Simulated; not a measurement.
# YGa2: stress in a strained cell

Aim: deform YGa2 (equal xx and yy strain of -2 %) and compute stress, forces and field gradients with LAPW, PAW and all-electron datasets made for the crystal.

Computed with an electronic-structure code (DFT LDA, scalar-relativistic, unless a step's input says otherwise).

## (1) The structure to begin with

Symmetry: P6/mmm, No. 191, hexagonal system. The conventional cell has a = 4.211 Å, b = 4.211 Å, c = 4.112 Å, α = 90.00°, β = 90.00°, γ = 120.00°. Y (site symmetry 6/mmm) has 12 Ga at 3.18 Å in its first shell of neighbours. Around Ga (site symmetry -6m2) lie 3 Ga at 2.43 Å.

Structure file:

```
Y Ga
1.0
     4.21100    0.00000    0.00000
    -2.10550    3.64683    0.00000
     0.00000    0.00000    4.11200
Y Ga
1 2
Direct
  0.00000 0.00000 0.00000
  0.33333 0.66667 0.50000
  0.66667 0.33333 0.50000
```

Atoms are numbered in the order of the input: Y1, Ga2, Ga3.

## (2) The deformed structure

Space group P6/mmm before, P6/mmm after.

## (3) Full-potential LAPW

input.yaml reads:

```yaml
crystal:
  lattice:
    - [4.1267787374, 0.0, 0.0]
    - [-2.0633893687, 3.5738952224, 0.0]
    - [0.0, 0.0, 4.112]
  atoms:
    - { symbol: "Y", position: [0.0, 0.0, 0.0] }
    - { symbol: Ga, position: [0.3333333333, 0.6666666667, 0.5] }
    - { symbol: Ga, position: [0.6666666667, 0.3333333333, 0.5] }
kpoints:
  mp_grid: { grid: [11, 11, 10] }
  band_path:
    path:
      - [0.0, 0.0, 0.0]
      - [0.5, 0.0, 0.0]
      - [0.3333333333, 0.3333333333, 0.0]
      - [0.0, 0.0, 0.0]
      - [0.0, 0.0, 0.5]
      - [0.5, 0.0, 0.5]
      - [0.3333333333, 0.3333333333, 0.5]
      - [0.0, 0.0, 0.5]
      - [0.5, 0.0, 0.5]
    npoints: 5
scf:
  occupations: { method: fermi_dirac, width: 0.03 }
hamiltonian:
  xc: lda
  pseudopotentials: { kind: all_electron, lapw: { basis_error: 0.001 } }
output:
  forces: true
  stress: true
  eigenvalues: true
```

Run with:

```console
> dft run input.yaml --threads 1 --pin off --max-ram 4096MiB --backend cpu --events-out ev --progress --plain --runs-dir out
```

Output, cut to the lines that bear on the results:

```text
LAPW: plane waves up to 9.511 Å⁻¹, error target 1.0e-3 eV per atom; small_component_spin mean_spin; Ga in spheres of 1.191 Å, 21 of its electrons in bands, Dirac shells []; Y in spheres of 1.191 Å, 29 of its electrons in bands, Dirac shells []
[...]
Pseudopotentials: kind: all_electron
Pseudopotential: Y, LAPW, valence charge 29, Koelling and Harmon's equation, gaussian nucleus
Pseudopotential: Ga, LAPW, valence charge 21, Koelling and Harmon's equation, gaussian nucleus
Functional definition: SPW92
[...]
Crystal: 3 atoms, lattice volume = 60.647 Å³
Basis set: ecut = 344.6587330862893 eV, 889 PW (Γ), exchange–correlation at level 2
Bands: 43, of which v1, the nominal top of the filled ones, is band 36 counted from 1 (35 counted from 0)
Symmetry: 24 space group operations
Space group: P6/mmm (ITA 191), of the structure as read, at distance tolerance 3.9e-5 Å
k-points: 96 of 1210
[...]
SCF iter   1: F=—  HF=-197666.698773 eV  |F-HF|=—  |Δ(HF+E_count)|=         —  Δρ=2.13e-2  dr2=4.41e-1  ethr=6.20e-4  ⟨swp⟩=2.6  Hψ=25521  notcnv=0
[...]
SCF iter  10: F=-197666.399709 eV  HF=-197666.399709 eV  |F-HF|=1.74e-8  |Δ(HF+E_count)|=   2.61e-8  Δρ=4.33e-6  dr2=2.37e-8  ethr=2.22e-10  ⟨swp⟩=2.9  Hψ=11552  notcnv=0
[...]
NSCF: frozen V_eff on 41 k-points
SCF converged after 10 iterations
Free energy (F): -197666.399709 eV
[...]
E sigma→0 (E₀):  -197666.398153 eV
Entropy (-TS):   -0.003113 eV (-1.038 meV/atom)
Fermi energy:    12.905328 eV
[...]
--- Forces (eV/Å), atoms counted from 1 ---
  atom   1  Y      0.00000000    -0.00000000     0.00000000
  atom   2  Ga     0.00000000    -0.00000000     0.00000000
  atom   3  Ga     0.00000000     0.00000000    -0.00000000
[...]
--- Stress (GPa, compression-positive) ---
       -1.760680      -0.000000       0.000000
       -0.000000      -1.760680       0.000000
        0.000000       0.000000      -3.498701
  P = ⅓ Tr σ = -2.3400 GPa (-23.400 kbar)
--- Band table (eV; the first three rows and the last of 96) ---
[...]
```

Wall time 1.7 min (1 thread of Arm Neoverse V1, shared host); peak memory 0.76 GiB.

Result: pressure -2.34 GPa; no gap.

## (4) PAW with frozen cores

input.yaml reads:

```yaml
crystal:
  lattice:
    - [4.1267787374, 0.0, 0.0]
    - [-2.0633893687, 3.5738952224, 0.0]
    - [0.0, 0.0, 4.112]
  atoms:
    - { symbol: "Y", position: [0.0, 0.0, 0.0] }
    - { symbol: Ga, position: [0.3333333333, 0.6666666667, 0.5] }
    - { symbol: Ga, position: [0.6666666667, 0.3333333333, 0.5] }
kpoints:
  mp_grid: { grid: [11, 11, 10] }
scf:
  occupations: { method: fermi_dirac, width: 0.03 }
hamiltonian:
  xc: lda
  pseudopotentials: { kind: paw }
output:
  forces: true
  stress: true
  eigenvalues: true
  efg: { contact_densities: true }
```

Run with:

```console
> dft run input.yaml --threads 1 --pin off --max-ram 4096MiB --backend cpu --events-out ev --progress --plain --runs-dir out
```

Output, cut to the lines that bear on the results:

```text
Y: output.efg is read without spin–orbit coupling, which moves field gradients at and beside such atoms by some per cent and up to a factor of two; PAW files take it under magnetization.noncollinear and magnetization.spin_orbit
[...]
Pseudopotentials: kind: paw
Pseudopotential: Y, paw, valence charge 11, recommended cutoff 420 eV (normal)
Pseudopotential: Ga, paw, valence charge 13, recommended cutoff 420 eV (normal)
Functional definition: SPW92
[...]
Crystal: 3 atoms, lattice volume = 60.647 Å³
Basis set: ecut = 420 eV, 1177 PW (Γ)
Bands: 23, of which v1, the nominal top of the filled ones, is band 19 counted from 1 (18 counted from 0)
Symmetry: 24 space group operations
Space group: P6/mmm (ITA 191), of the structure as read, at distance tolerance 3.9e-5 Å
k-points: 96 of 1210
[...]
  atom   2  Ga    -0.00000000    -0.00000000    -0.00000000
  atom   3  Ga     0.00000000     0.00000000     0.00000000
[...]
--- Stress (GPa, compression-positive) ---
       -1.774592      -0.000000       0.000000
       -0.000000      -1.774592       0.000000
        0.000000       0.000000      -3.506225
  P = ⅓ Tr σ = -2.3518 GPa (-23.518 kbar)
--- PAW observables at the nuclei: V_zz in 10²¹ V/m², potentials from the cell's mean, atoms counted from 1 ---
  atom   1  Y  V_zz =    +1.281449   η = 0.0000   by run symmetry: allowed
            electrostatic potential = -5717.076615 V   contact ρ = 441920.570976 e/Å³
  atom   2  Ga V_zz =    +0.890620   η = 0.0000   by run symmetry: allowed
            electrostatic potential = -4134.787470 V   contact ρ = 186472.117543 e/Å³
  atom   3  Ga V_zz =    +0.890620   η = 0.0000   by run symmetry: allowed
            electrostatic potential = -4134.787470 V   contact ρ = 186472.117543 e/Å³
--- Band table (eV; the first three rows and the last of 96) ---
[... band rows left out ...]
[...]
```

Wall time 8.9 s (1 thread of Arm Neoverse V1, shared host); peak memory 0.43 GiB.

In short: pressure -2.35 GPa; no gap; Vzz Y1 1.28 (η = 0.00), Ga2 0.89 (η = 0.00) (10²¹ V/m²).

## (5) All-electron PAW on datasets made for the crystal

input.yaml: that of step 4 with these lines changed.

```diff
@@ -15,3 +15,3 @@
   xc: lda
-  pseudopotentials: { kind: paw }
+  pseudopotentials: { kind: all_electron, datasets: crystal }
 output:
```

Run with:

```console
> dft run input.yaml --threads 1 --pin off --max-ram 4096MiB --backend cpu --events-out ev --progress --plain --runs-dir out
```

Output, cut to the lines that bear on the results:

```text
[...]
Y: output.efg is read without spin–orbit coupling, which moves field gradients at and beside such atoms by some per cent and up to a factor of two; PAW files take it under magnetization.noncollinear and magnetization.spin_orbit
[...]
Pseudopotentials: kind: all_electron
Pseudopotential: Y, paw, valence charge 11, recommended cutoff 320 eV (normal), Koelling and Harmon's equation, gaussian nucleus
Pseudopotential: Ga, paw, valence charge 13, recommended cutoff 320 eV (normal), Koelling and Harmon's equation, gaussian nucleus
Functional definition: SPW92
[...]
Crystal: 3 atoms, lattice volume = 60.647 Å³
Basis set: ecut = 320 eV, 767 PW (Γ)
Bands: 23, of which v1, the nominal top of the filled ones, is band 19 counted from 1 (18 counted from 0)
Symmetry: 24 space group operations
Space group: P6/mmm (ITA 191), of the structure as read, at distance tolerance 3.9e-5 Å
[...]
       -1.758496      -0.000000       0.000000
       -0.000000      -1.758496       0.000000
        0.000000       0.000000      -3.500819
  P = ⅓ Tr σ = -2.3393 GPa (-23.393 kbar)
--- PAW observables at the nuclei: V_zz in 10²¹ V/m², potentials from the cell's mean, atoms counted from 1 ---
  atom   1  Y  V_zz =    +1.302339   η = 0.0000   by run symmetry: allowed
            electrostatic potential = -5712.959524 V   contact ρ = 441980.726157 e/Å³
  atom   2  Ga V_zz =    +0.796854   η = 0.0000   by run symmetry: allowed
            electrostatic potential = -4131.388756 V   contact ρ = 186538.687454 e/Å³
  atom   3  Ga V_zz =    +0.796854   η = 0.0000   by run symmetry: allowed
            electrostatic potential = -4131.388756 V   contact ρ = 186538.687454 e/Å³
--- Band table (eV; the first three rows and the last of 96) ---
  k-point 0: bands = ["-29.4689", "-9.5435", "-9.4445", "-9.4445", "-1.9682", "-1.8743", "-1.8743", "-1.8183", "-1.8183", "-1.6608", "-1.6608", "-1.5138", "-1.5138", "-1.4561", "2.8996", "12.1250", "12.1250", "12.6545", "12.7079", "14.3570"]
[...]
```

Wall time 24 s (1 thread of Arm Neoverse V1, shared host); peak memory 0.66 GiB.

Read from it: pressure -2.34 GPa; no gap; Vzz Y1 1.30 (η = 0.00), Ga2 0.80 (η = 0.00) (10²¹ V/m²).

## (6) Stress and forces compared

Stress (GPa, compression positive):

| method | xx | yy | zz | yz | xz | xy |
| --- | --- | --- | --- | --- | --- | --- |
| LAPW | -1.76 | -1.76 | -3.50 | 0.00 | 0.00 | 0.00 |
| PAW | -1.77 | -1.77 | -3.51 | 0.00 | 0.00 | 0.00 |
| crystal datasets | -1.76 | -1.76 | -3.50 | 0.00 | 0.00 | 0.00 |

| method | pressure (GPa) | Vzz Y1 (10²¹ V/m²) | Vzz Ga2 (10²¹ V/m²) | SCF cycles, by the record's count |
| --- | --- | --- | --- | --- |
| LAPW | -2.34 | – | – | 10 |
| PAW | -2.35 | 1.28 | 0.89 | 7 |
| crystal datasets | -2.34 | 1.30 | 0.80 | 9 |

## (7) Summary of results

| quantity | value |
| --- | --- |
| pressure | LAPW -2.34, PAW -2.35, crystal datasets -2.34 GPa |
| largest shear or deviatoric stress (LAPW) | 1.16 GPa |

The largest part of the stress beyond the pressure is 1.16 GPa in size, in the zz component; the atoms are carried along and not relaxed. No run of the undeformed cell stands beside it, so pressure and stress hold what the given cell had before the change, as far as its symmetry allows. PAW: stress within 0.02 GPa of LAPW. Crystal datasets: stress within 0.01 GPa of LAPW.
